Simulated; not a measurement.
# InGa3N4: normal modes and further scans

The task, for InGa3N4: compute the harmonic modes and freeze in mode 4 at growing amplitude.

Method: DFT PBEsol, scalar-relativistic, plane waves, PAW.

2 further runs of the same task are left out: 1 that didn't finish, 1 set aside as unsound or not needed. Runs told in other sessions of the task aren't counted.

## 1. Starting point

It takes space group P3m1 (No. 156, trigonal). The conventional cell has a = 3.264 Å, b = 3.264 Å, c = 10.713 Å, α = 90.00°, β = 90.00°, γ = 120.00°. In (site symmetry 3m) is surrounded by 4 N at 2.08 to 2.17 Å. Ga (site symmetry 3m) has 4 N at 1.92 to 1.98 Å in its first shell of neighbours. Ga (site symmetry 3m) is surrounded by 4 N at 1.95 to 1.98 Å. N (site symmetry 3m) is surrounded by 1 Ga at 1.92 Å and 3 In at 2.08 Å. N (site symmetry 3m) has 4 Ga at 1.95 to 1.98 Å in its first shell of neighbours. N (site symmetry 3m) has 3 Ga at 1.98 Å and 1 In at 2.17 Å in its first shell of neighbours.

As a file:

```
In Ga N
1.0
     3.26399    0.00000    0.00000
    -1.63199    2.82670    0.00000
     0.00000    0.00000   10.71344
In Ga N
1 3 4
Direct
  0.00000 0.00000 0.99786
  0.66667 0.33333 0.25936
  0.66667 0.33333 0.73802
  0.00000 0.00000 0.49855
  0.66667 0.33333 0.07984
  0.66667 0.33333 0.55610
  0.00000 0.00000 0.31671
  0.00000 0.00000 0.79536
```

It goes back to an entry of the Materials Project, which need not be the stable form.

It is the result of an earlier relaxation at this level (volume 12.36 Å³/atom; gap on the mesh: 0.68 eV).

## 2. Zero of the scan

input.yaml

```yaml
crystal:
  lattice:
    - [3.2639862976, 0.0, 0.0]
    - [-1.6319931488, 2.8266950513, 0.0]
    - [0.0, 0.0, 10.7134442895]
  atoms:
    - { symbol: In, position: [0.0, 0.0, 0.9978595314] }
    - { symbol: Ga, position: [0.6666666667, 0.3333333333, 0.2593647527] }
    - { symbol: Ga, position: [0.6666666667, 0.3333333333, 0.7380161631] }
    - { symbol: Ga, position: [0.0, 0.0, 0.4985515034] }
    - { symbol: "N", position: [0.6666666667, 0.3333333333, 0.0798371275] }
    - { symbol: "N", position: [0.6666666667, 0.3333333333, 0.5561001565] }
    - { symbol: "N", position: [0.0, 0.0, 0.3167078635] }
    - { symbol: "N", position: [0.0, 0.0, 0.7953639019] }
basis:
  ecutwfc: 420
kpoints:
  mp_grid: { grid: [12, 12, 4] }
hamiltonian:
  xc: pbesol
scf:
  occupations: { method: gaussian, width: 0.05 }
output:
  forces: true
  stress: true
  eigenvalues: true
  write_density: true
  write_potential: true
  elf: true
  volumetric_format: npy
```

Launch:

```bash
> dft run input.yaml --threads 2 --pin off --max-ram 5120MiB --backend cpu --events-out ev --progress --plain --runs-dir out
```

Standard output:

```text
Warning: RAYON_NUM_THREADS=2 ignored (pool sized by the plan → 2); use --threads N
Engine: dft, aarch64-unknown-linux-gnu
Pseudopotentials: kind: paw
Pseudopotential: In, paw, valence charge 13, recommended cutoff 420 eV (normal), In.paw
Pseudopotential: Ga, paw, valence charge 13, recommended cutoff 420 eV (normal), Ga.paw
Pseudopotential: N, paw, valence charge 5, recommended cutoff 420 eV (normal), N.paw
Functional definition: PBEsol
  exchange = pbesol_x
  correlation = pbesol_c
Crystal: 8 atoms, lattice volume = 98.845 Å³
Basis set: ecut = 420 eV, 1955 PW (Γ), exchange–correlation on 48×48×144 points (8 copies of the dense FFT grid, shifted against one another)
Bands: 44, of which v1, the nominal top of the filled ones, is band 36 counted from 1 (35 counted from 0)
Symmetry: 6 space group operations
Space group: P3m1 (ITA 156), of the structure as read, at distance tolerance 4.6e-5 Å
k-points: 69 of 576 (time reversal used)
Non-local potential: In, projectors of the file, l = 0: 2, l = 1: 2, l = 2: 2, l = 3: 2
Non-local potential: Ga, projectors of the file, l = 0: 2, l = 1: 2, l = 2: 3, l = 3: 1
Non-local potential: N, projectors of the file, l = 0: 2, l = 1: 2, l = 2: 1
PAW form: soft (Blöchl's): semilocal exchange-correlation on the pseudo side does not see the compensation charge
PAW frozen core: In, regenerated for the run's functional, and the local potential with it (the file was generated under x = pbe(κ = 0.804, μ = 0.2195149727645171), c = pbe(β = 0.06672455060314922))
PAW frozen core: Ga, regenerated for the run's functional, and the local potential with it (the file was generated under x = pbe(κ = 0.804, μ = 0.2195149727645171), c = pbe(β = 0.06672455060314922))
PAW frozen core: N, regenerated for the run's functional, and the local potential with it (the file was generated under x = pbe(κ = 0.804, μ = 0.2195149727645171), c = pbe(β = 0.06672455060314922))
PAW one-centre angular grid: In, 590 points (default); XC on 64 Gauss nodes
PAW one-centre angular grid: Ga, 590 points (default); XC on 64 Gauss nodes
PAW one-centre angular grid: N, 110 points (default); XC on 64 Gauss nodes
Initial density: superposition of atomic densities (neutral atoms: chi_scale 0, normalization atom), corrected by the library's trained network
Initial wavefunctions: pseudopotential atomic-orbital guess
Functional: x = pbesol(κ = 0.804, μ = 0.12345679012345678), c = pbesol(β = 0.046)
SCF iter   1: F=—  HF=-18272.004720 eV  |F-HF|=—  |Δ(HF+E_count)|=         —  Δρ=1.31e-2  dr2=1.74e-1  ethr=1.77e-3  ⟨swp⟩=6.4  Hψ=11499  notcnv=0  defer=7
preconditioner: auto → Resta (q_TF=auto, 2.588 Å⁻¹)  ε∞=4.9  [insulator: Δε(μ)=0.574 eV  Ē_g=15.955 eV  σ=0.050 eV  W_gap=1.00  n_scr=38 (ndim 8)  ℏωp=31.7 eV  f_vac=0.008  D(μ)=0.00/eV (n_scr^D=0)  ε∞_Penn≈4.9]
SCF iter   2: F=—  HF=-18271.963246 eV  |F-HF|=—  |Δ(HF+E_count)|=   4.15e-2  Δρ=4.89e-3  dr2=2.87e-2  ethr=2.42e-4  ⟨swp⟩=2.2  Hψ=4105  notcnv=0  defer=246
SCF iter   3: F=—  HF=-18271.956302 eV  |F-HF|=—  |Δ(HF+E_count)|=   6.94e-3  Δρ=1.01e-3  dr2=8.60e-4  ethr=3.98e-5  ⟨swp⟩=2.0  Hψ=3918  notcnv=0  defer=246
SCF iter   4: F=—  HF=-18271.956136 eV  |F-HF|=—  |Δ(HF+E_count)|=   1.66e-4  Δρ=4.34e-4  dr2=2.46e-4  ethr=1.19e-6  ⟨swp⟩=2.0  Hψ=4459  notcnv=0  defer=246
SCF iter   5: F=—  HF=-18271.956078 eV  |F-HF|=—  |Δ(HF+E_count)|=   5.80e-5  Δρ=1.07e-4  dr2=1.92e-5  ethr=3.41e-7  ⟨swp⟩=2.0  Hψ=4934  notcnv=0  defer=246
SCF iter   6: F=—  HF=-18271.956092 eV  |F-HF|=—  |Δ(HF+E_count)|=   1.39e-5  Δρ=3.42e-5  dr2=1.33e-6  ethr=2.67e-8  ⟨swp⟩=2.0  Hψ=3693  notcnv=0  defer=246
SCF iter   7: F=-18271.956092 eV  HF=-18271.956092 eV  |F-HF|=1.90e-8  |Δ(HF+E_count)|=   8.16e-8  Δρ=6.43e-6  dr2=4.47e-8  ethr=1.39e-10  ⟨swp⟩=12.4  Hψ=23397  notcnv=0
SCF 1 converged in 7 iterations: F = -18271.956092 eV  dr2 = 4.47e-8
SCF converged after 7 iterations
Free energy (F): -18271.956092 eV
Harris-Foulkes:  -18271.956092 eV  (|F-HF|=1.90e-8)
Internal energy: -18271.956092 eV  (E = F + TS)
E sigma→0 (E₀):  -18271.956092 eV
Fermi energy:    10.252610 eV
--- Per-component energies (eV) ---
  E_band       = -22.166128
  E_kinetic    = 1113.134563
  E_local      = -7222.807597  (includes V_loc(G=0)·N_el)
  E_nonlocal   = 1843.193150
  E_hartree    = 3229.705399
  E_xc         = -654.581562
  E_vxc        = -575.765773  (∫ρ·V_xc dr)
  E_paw        = -10438.159295  (= ΣΔE_a)
  E_vpaw       = -1639.329195  (= ΣTr[D̂ρ^β])
  E_aug_tail   = 0.000227  (compensation charges beyond the density's cutoff)
  E_ewald      = -6145.378209
  E_core_change = 2.937231  (= ΣΔE_core)
  E_smearing   = -0.000000  (= −TS)
  E_closure    = 0.000000  (closes the sum)
  Σ components = -18271.956092   (vs F -18271.956092, Δ=0.00e0)
--- Forces (eV/Å), atoms counted from 1 ---
  atom   1  In     0.00000000     0.00000000    -0.00006386
  atom   2  Ga     0.00000000     0.00000000    -0.00134651
  atom   3  Ga     0.00000000     0.00000000    -0.00036220
  atom   4  Ga    -0.00000000     0.00000000    -0.00048917
  atom   5  N      0.00000000     0.00000000     0.00144566
  atom   6  N      0.00000000     0.00000000    -0.00025975
  atom   7  N      0.00000000     0.00000000     0.00094279
  atom   8  N      0.00000000     0.00000000     0.00017069
  max |Σ_I F_I| component: 3.76e-5 eV/Å
--- Stress (GPa, compression-positive) ---
        0.003845       0.000000      -0.000000
        0.000000       0.003845       0.000000
        0.000000      -0.000000       0.000955
  P = ⅓ Tr σ = 0.0029 GPa (0.029 kbar)
--- Band table (eV; the first three rows and the last of 69) ---
  k-point 0: bands = ["-6.0713", "-5.6423", "-5.5108", "-5.3102", "-4.0467", "-4.0467", "-3.9377", "-3.9377", "-3.9334", "-3.7990", "-3.7990", "-3.7869", "-3.7869", "-3.6662", "-3.6662", "-3.6538", "-3.6538", "-3.5167", "-3.5071", "-3.5071", "-3.4115", "-3.1707", "-3.1707", "-2.1110", "2.7261", "5.6412", "5.8468", "8.4230", "8.4230", "8.8795", "8.8795", "9.1778", "9.1778", "9.4649", "9.9097", "9.9097", "10.5925", "13.0044", "13.2611", "13.4141", "16.6427", "18.0831", "18.4744", "18.8833"]
  k-point 1: bands = ["-6.0489", "-5.6993", "-5.4857", "-5.3067", "-4.0468", "-4.0468", "-3.9378", "-3.9378", "-3.9224", "-3.8004", "-3.8004", "-3.7851", "-3.7851", "-3.6965", "-3.6662", "-3.6662", "-3.6544", "-3.6544", "-3.5070", "-3.5070", "-3.1707", "-3.1707", "-3.1128", "-2.2711", "2.9989", "4.6686", "6.8443", "8.4387", "8.4387", "8.8260", "8.8260", "8.8865", "9.2244", "9.2244", "9.9003", "9.9003", "11.0915", "12.6902", "13.2183", "13.5548", "16.7146", "18.2471", "18.4795", "18.8777"]
  k-point 2: bands = ["-6.0209", "-5.7522", "-5.4703", "-5.3031", "-4.0468", "-4.0468", "-3.9378", "-3.9378", "-3.9036", "-3.8014", "-3.8014", "-3.7840", "-3.7836", "-3.7836", "-3.6661", "-3.6661", "-3.6551", "-3.6551", "-3.5069", "-3.5069", "-3.1707", "-3.1707", "-2.7816", "-2.5624", "3.6640", "3.7567", "7.8345", "7.9851", "8.4572", "8.4572", "8.7781", "8.7781", "9.2634", "9.2634", "9.8906", "9.8906", "11.6185", "12.2646", "13.2105", "13.6210", "16.7866", "18.3433", "18.7638", "18.8723"]
  k-point 68: bands = ["-5.4729", "-5.2988", "-5.2968", "-5.1470", "-3.9854", "-3.8909", "-3.8902", "-3.8527", "-3.8164", "-3.7457", "-3.7405", "-3.7182", "-3.6475", "-3.6326", "-3.5894", "-3.5556", "-3.4466", "-3.3822", "-3.3017", "-3.2528", "-2.0063", "-1.8683", "-1.8206", "-0.8654", "3.6394", "3.7491", "3.9245", "4.5980", "4.7013", "5.0122", "6.4356", "6.8505", "7.2232", "7.4958", "7.5362", "7.6101", "14.6689", "15.4427", "15.6495", "15.7396", "16.4520", "16.6619", "17.1297", "17.5651"]
```

It took 21 s on 2 threads of Arm Neoverse V1, shared host; peak memory 0.5 GiB.

Density in a lattice plane of the grid's cell (edges 3.26 and 10.71 Å, at 0.000 of the third edge), which holds In and Ga and N.

Ten even steps from ' ' (0.06 e/Å³) to '@' (52.56 e/Å³):
```
                
                
                
                
                
                
                
                
                
@@..          ..
                
                
                
                
                
                
                
                
                
::..          ..
```
Columns run along the first of these edges and rows up along the second, over one cell in 8 and 20 even steps from the bottom left corner. Atoms in the plane (fractional): In at (1.00, 1.00), Ga at (1.00, 0.50), N at (1.00, 0.32), N at (1.00, 0.80).

ELF in the same plane.

Values, 12 rows by 6 columns:
```
0.19 0.20 0.15 0.06 0.15 0.20
0.65 0.79 0.43 0.13 0.43 0.79
0.68 0.80 0.34 0.20 0.33 0.80
0.10 0.09 0.14 0.18 0.14 0.09
0.21 0.19 0.45 0.58 0.45 0.19
0.44 0.10 0.29 0.51 0.29 0.10
0.37 0.32 0.14 0.05 0.14 0.32
0.15 0.76 0.49 0.16 0.49 0.76
0.76 0.71 0.26 0.20 0.26 0.71
0.04 0.05 0.15 0.26 0.15 0.05
0.26 0.19 0.44 0.66 0.43 0.19
0.00 0.09 0.19 0.33 0.19 0.09
```
Columns run along the first of these edges and rows up along the second, over one cell in 6 and 12 even steps from the bottom left corner. Atoms in the plane (fractional): In at (1.00, 1.00), Ga at (1.00, 0.50), N at (1.00, 0.32), N at (1.00, 0.80).

Both are smooth fields of the valence electrons: close to the nuclei they are not physical.

Maxima of ELF outside the ion cores: 0.85 in the shell around N, 0.6 Å from N; 0.85 on the N–Ga line, 0.7 Å from N.

The reference gives a free energy of -18271.9561 eV, pressure 0.00 GPa, largest force 0.001 eV/Å and gap on the mesh 0.68 eV.

## 3. Changing settings: occupations.method cold, occupations.width 0.025, eigensolver.kind davidson

Changes to input.yaml since step 2:

```diff
@@ -21,10 +21,7 @@
 scf:
-  occupations: { method: gaussian, width: 0.05 }
+  occupations: { method: cold, width: 0.025 }
+  eigensolver: { kind: davidson }
 output:
   forces: true
+  eigenvalues: true
   stress: true
-  eigenvalues: true
-  write_density: true
-  write_potential: true
-  elf: true
-  volumetric_format: npy
```

Launch:

```bash
> dft run input.yaml --threads 2 --pin off --max-ram 5120MiB --backend cpu --events-out ev --progress --plain --runs-dir out
```

Standard output, shortened:

```text
Warning: RAYON_NUM_THREADS=2 ignored (pool sized by the plan → 2); use --threads N
[...]
[... 5 set-up lines as earlier in the session ...]
[...]
Crystal: 8 atoms, lattice volume = 98.845 Å³
Basis set: ecut = 420 eV, 1955 PW (Γ), exchange–correlation on 48×48×144 points (8 copies of the dense FFT grid, shifted against one another)
Bands: 44, of which v1, the nominal top of the filled ones, is band 36 counted from 1 (35 counted from 0)
[... 2 set-up lines as earlier in the session ...]
k-points: 69 of 576 (time reversal used)
[...]
Fermi energy:    10.269040 eV
Step filling:    the computed levels leave a gap of 0.6828 eV = 27.3 smearing widths at the electron count; against every level under it full and every level over it empty, smearing changes F+E_penalty+E_count by -4.70e-87 meV and its σ→0 estimate by -2.33e-83 meV
[...]
--- Forces (eV/Å), atoms counted from 1 ---
  atom   1  In    -0.00000000     0.00000000    -0.00006869
  atom   2  Ga     0.00000000     0.00000000    -0.00134029
  atom   3  Ga    -0.00000000     0.00000000    -0.00041024
  atom   4  Ga     0.00000000     0.00000000    -0.00051012
  atom   5  N     -0.00000000     0.00000000     0.00142465
  atom   6  N      0.00000000     0.00000000    -0.00025833
  atom   7  N      0.00000000     0.00000000     0.00095766
  atom   8  N      0.00000000     0.00000000     0.00017762
[...]
--- Stress (GPa, compression-positive) ---
        0.003829       0.000000       0.000000
        0.000000       0.003829       0.000000
        0.000000       0.000000       0.000901
  P = ⅓ Tr σ = 0.0029 GPa (0.029 kbar)
--- Band table (eV; the first three rows and the last of 69) ---
[...]
```

It took 35 s on 2 threads of Arm Neoverse V1, shared host; peak memory 0.46 GiB.

| run | ending | energy change | pressure (GPa) | gap (eV) | force (eV/Å) | cycles | time |
| --- | --- | --- | --- | --- | --- | --- | --- |
| step 2 | converged | 0 | 0.0 | 0.68 | 0.00 | 7 | 21 s |
| variant | converged | 0.0 meV/atom (σ→0) | 0.0 | 0.68 | 0.00 | 9 | 35 s |

The changed input (smearing and solver) leaves the energy the same to the digits printed.

## 4. Zone-centre phonons by finite displacements

Changes to input.yaml since step 2:

```diff
@@ -23,8 +23,8 @@
 output:
-  forces: true
-  stress: true
   eigenvalues: true
-  write_density: true
-  write_potential: true
-  elf: true
-  volumetric_format: npy
+phonons:
+  method: fd
+  supercell: [1, 1, 1]
+  amplitude: 0.02
+  eigenvectors: true
+  dielectric: false
```

Launch:

```bash
> dft run input.yaml --threads 2 --pin off --max-ram 5120MiB --backend cpu --events-out ev --progress --plain --runs-dir out
```

Standard output, shortened:

```text
Warning: RAYON_NUM_THREADS=2 ignored (pool sized by the plan → 2); use --threads N
[...]
[... 5 set-up lines as earlier in the session ...]
[...]
Crystal: 8 atoms, lattice volume = 98.845 Å³
Basis set: ecut = 420 eV, 1955 PW (Γ), exchange–correlation on 48×48×144 points (8 copies of the dense FFT grid, shifted against one another)
Bands: 44, of which v1, the nominal top of the filled ones, is band 36 counted from 1 (35 counted from 0)
[... 1 set-up line as earlier in the session ...]
k-points: 69 of 576 (time reversal used)
[...]
  atom   7  N      0.00000000     0.00000000     0.00093910
  atom   8  N      0.00000000     0.00000000     0.00016840
[...]
--- Band table (eV; the first three rows and the last of 69) ---
[...]
--- Phonons: 16 displaced members + reference (amplitude 0.02 Å, Σ member SCF iterations 121) ---
  symmetry images taken by strict's conditions (phonons.symmetry_images: auto; settled by no image being taken that strict refuses)
  ASR residual: 3.471e-4 → 0.000e0 eV/Å²; symmetrization residual: 3.420e-4 eV/Å²
  largest component of a force at the reference: 1.4e-3 eV/Å
  ASR residual per site (eV/Å²): 2.30e-4 8.82e-5 9.61e-5 1.61e-4 1.58e-4 9.97e-5 2.33e-4 3.47e-4
  Γ frequencies (cm⁻¹): 0.00 0.00 0.00 76.06 76.06 98.02 98.02 127.56 127.56 198.21 222.76 306.28 491.15 491.15 499.57 499.57 504.44 504.44 512.43 546.69 546.69 634.40 675.86 705.85
  density of states and harmonic sums: on the 22×22×6 q-mesh, interpolated from the force constants of a 1×1×1 supercell (no non-analytic term)
  largest difference from the sums on the solved wave vectors: F 1.55e-1 eV, S 4.13e-4 and C_V 2.58e-4 eV/K
[...]
```

It took 9.6 min on 2 threads of Arm Neoverse V1, shared host; peak memory 0.88 GiB.

The modes, lowest first (cm⁻¹, without the LO–TO term): 1: 0, 2: 0, 3: 0, 4: 76, 5: 76, 6: 98, 7: 98, 8: 128, 9: 128, 10: 198, 11: 223, 12: 306, 13: 491, 14: 491, 15: 500, 16: 500, 17: 504, 18: 504, 19: 512, 20: 547, 21: 547, 22: 634, 23: 676, 24: 706. Three modes near zero are the rigid translations.

## 5. The scan: freezing in a mode

Mode 4 of the phonon run on this cell, counted from the lowest, is frozen in: each atom moves by x times its row below, so x is the largest displacement.

```
atom      ux      uy     uz
 In1   0.707   0.707  0.000
 Ga2   0.002   0.002  0.000
 Ga3  -0.576  -0.576  0.000
 Ga4  -0.505  -0.505  0.000
  N5   0.636   0.636  0.000
  N6  -0.499  -0.499  0.000
  N7  -0.040  -0.040  0.000
  N8  -0.523  -0.523  0.000
```

## 6. Point x = -0.120 Å

input.yaml

```yaml
crystal:
  lattice:
    - [3.2639862976, 0.0, 0.0]
    - [-1.6319931488, 2.8266950513, 0.0]
    - [0.0, 0.0, 10.7134442895]
  atoms:
    - { symbol: In, position: [-0.0410058733, -0.0300183827, 0.9978595314] }
    - { symbol: Ga, position: [0.6665318346, 0.3332346294, 0.2593647527] }
    - { symbol: Ga, position: [0.7000697005, 0.3577860512, 0.7380161631] }
    - { symbol: Ga, position: [0.0292952082, 0.0214455809, 0.4985515034] }
    - { symbol: "N", position: [0.6297557015, 0.3063126315, 0.0798371275] }
    - { symbol: "N", position: [0.6956207897, 0.3545292225, 0.5561001565] }
    - { symbol: "N", position: [0.0023155298, 0.0016950854, 0.3167078635] }
    - { symbol: "N", position: [0.0303506521, 0.0222182194, 0.7953639019] }
basis:
  ecutwfc: 420
kpoints:
  mp_grid: { grid: [12, 12, 4] }
hamiltonian:
  xc: pbesol
scf:
  occupations: { method: gaussian, width: 0.05 }
output:
  forces: true
  stress: true
  eigenvalues: true
```

Launch:

```bash
> dft run input.yaml --threads 2 --pin off --max-ram 5120MiB --backend cpu --events-out ev --progress --plain --runs-dir out
```

Standard output, shortened:

```text
Warning: RAYON_NUM_THREADS=2 ignored (pool sized by the plan → 2); use --threads N
[...]
[... 5 set-up lines as earlier in the session ...]
[...]
Crystal: 8 atoms, lattice volume = 98.845 Å³
Basis set: ecut = 420 eV, 1955 PW (Γ), exchange–correlation on 48×48×144 points (8 copies of the dense FFT grid, shifted against one another)
Bands: 44, of which v1, the nominal top of the filled ones, is band 36 counted from 1 (35 counted from 0)
Symmetry: 1 space group operations
Space group: P1 (ITA 1), of the structure as read, at distance tolerance 4.6e-5 Å
k-points: 292 of 576 (time reversal used)
[...]
SCF iter   7: F=-18271.921881 eV  HF=-18271.921881 eV  |F-HF|=2.32e-8  |Δ(HF+E_count)|=   9.06e-8  Δρ=6.89e-6  dr2=5.41e-8  ethr=1.39e-10  ⟨swp⟩=8.5  Hψ=64705  notcnv=0
[...]
SCF converged after 7 iterations
Free energy (F): -18271.921881 eV
[...]
E sigma→0 (E₀):  -18271.921881 eV
Fermi energy:    10.252663 eV
[...]
--- Forces (eV/Å), atoms counted from 1 ---
  atom   1  In     0.20238141     0.21060843    -0.07572265
  atom   2  Ga     0.00874288    -0.00086804    -0.01891924
  atom   3  Ga    -0.08698240    -0.10179490     0.00082374
  atom   4  Ga    -0.09230239    -0.09004578     0.00143586
  atom   5  N      0.02814816     0.02360131     0.03000942
  atom   6  N     -0.01645229    -0.01763722    -0.01020162
  atom   7  N     -0.01054058    -0.00096704     0.00884940
  atom   8  N     -0.03299374    -0.02289650     0.06376078
[...]
--- Stress (GPa, compression-positive) ---
       -0.180817      -0.194772      -0.514531
       -0.194772       0.031481      -0.499369
       -0.514530      -0.499369      -0.208939
  P = ⅓ Tr σ = -0.1194 GPa (-1.194 kbar)
--- Band table (eV; the first three rows and the last of 292) ---
[...]
```

Wall time 68 s (2 threads of Arm Neoverse V1, shared host); peak memory 1 GiB.

## 7. At x = 0.090 Å

input.yaml

```yaml
crystal:
  lattice:
    - [3.2639862976, 0.0, 0.0]
    - [-1.6319931488, 2.8266950513, 0.0]
    - [0.0, 0.0, 10.7134442895]
  atoms:
    - { symbol: In, position: [0.030754405, 0.022513787, 0.9978595314] }
    - { symbol: Ga, position: [0.6667677907, 0.3334073613, 0.2593647527] }
    - { symbol: Ga, position: [0.6416143913, 0.3149937949, 0.7380161631] }
    - { symbol: Ga, position: [-0.0219714062, -0.0160841856, 0.4985515034] }
    - { symbol: "N", position: [0.6943498905, 0.3535988597, 0.0798371275] }
    - { symbol: "N", position: [0.6449510744, 0.3174364165, 0.5561001565] }
    - { symbol: "N", position: [-0.0017366473, -0.0012713141, 0.3167078635] }
    - { symbol: "N", position: [-0.0227629891, -0.0166636645, 0.7953639019] }
basis:
  ecutwfc: 420
kpoints:
  mp_grid: { grid: [12, 12, 4] }
hamiltonian:
  xc: pbesol
scf:
  occupations: { method: gaussian, width: 0.05 }
output:
  forces: true
  stress: true
  eigenvalues: true
```

Launch:

```bash
> dft run input.yaml --threads 2 --pin off --max-ram 5120MiB --backend cpu --events-out ev --progress --plain --runs-dir out
```

Standard output, shortened:

```text
[...]
SCF converged after 7 iterations
Free energy (F): -18271.936705 eV
[...]
E sigma→0 (E₀):  -18271.936705 eV
Fermi energy:    10.257194 eV
[...]
--- Forces (eV/Å), atoms counted from 1 ---
  atom   1  In    -0.16152591    -0.15697784    -0.04273295
  atom   2  Ga     0.00572058     0.00031321    -0.01100293
  atom   3  Ga     0.08488159     0.07651999    -0.00033400
  atom   4  Ga     0.06626370     0.06753128     0.00050354
  atom   5  N     -0.01499747    -0.01746956     0.01724783
  atom   6  N      0.01395869     0.01329380    -0.00577940
  atom   7  N     -0.00457949     0.00080029     0.00513692
  atom   8  N      0.01027843     0.01598833     0.03699585
[...]
--- Stress (GPa, compression-positive) ---
        0.039802       0.030941       0.368226
        0.030941      -0.121461       0.376855
        0.368226       0.376855      -0.118957
  P = ⅓ Tr σ = -0.0669 GPa (-0.669 kbar)
--- Band table (eV; the first three rows and the last of 292) ---
[...]
```

Wall time 69 s (2 threads of Arm Neoverse V1, shared host); peak memory 1 GiB.

[end of part 1 of 2]
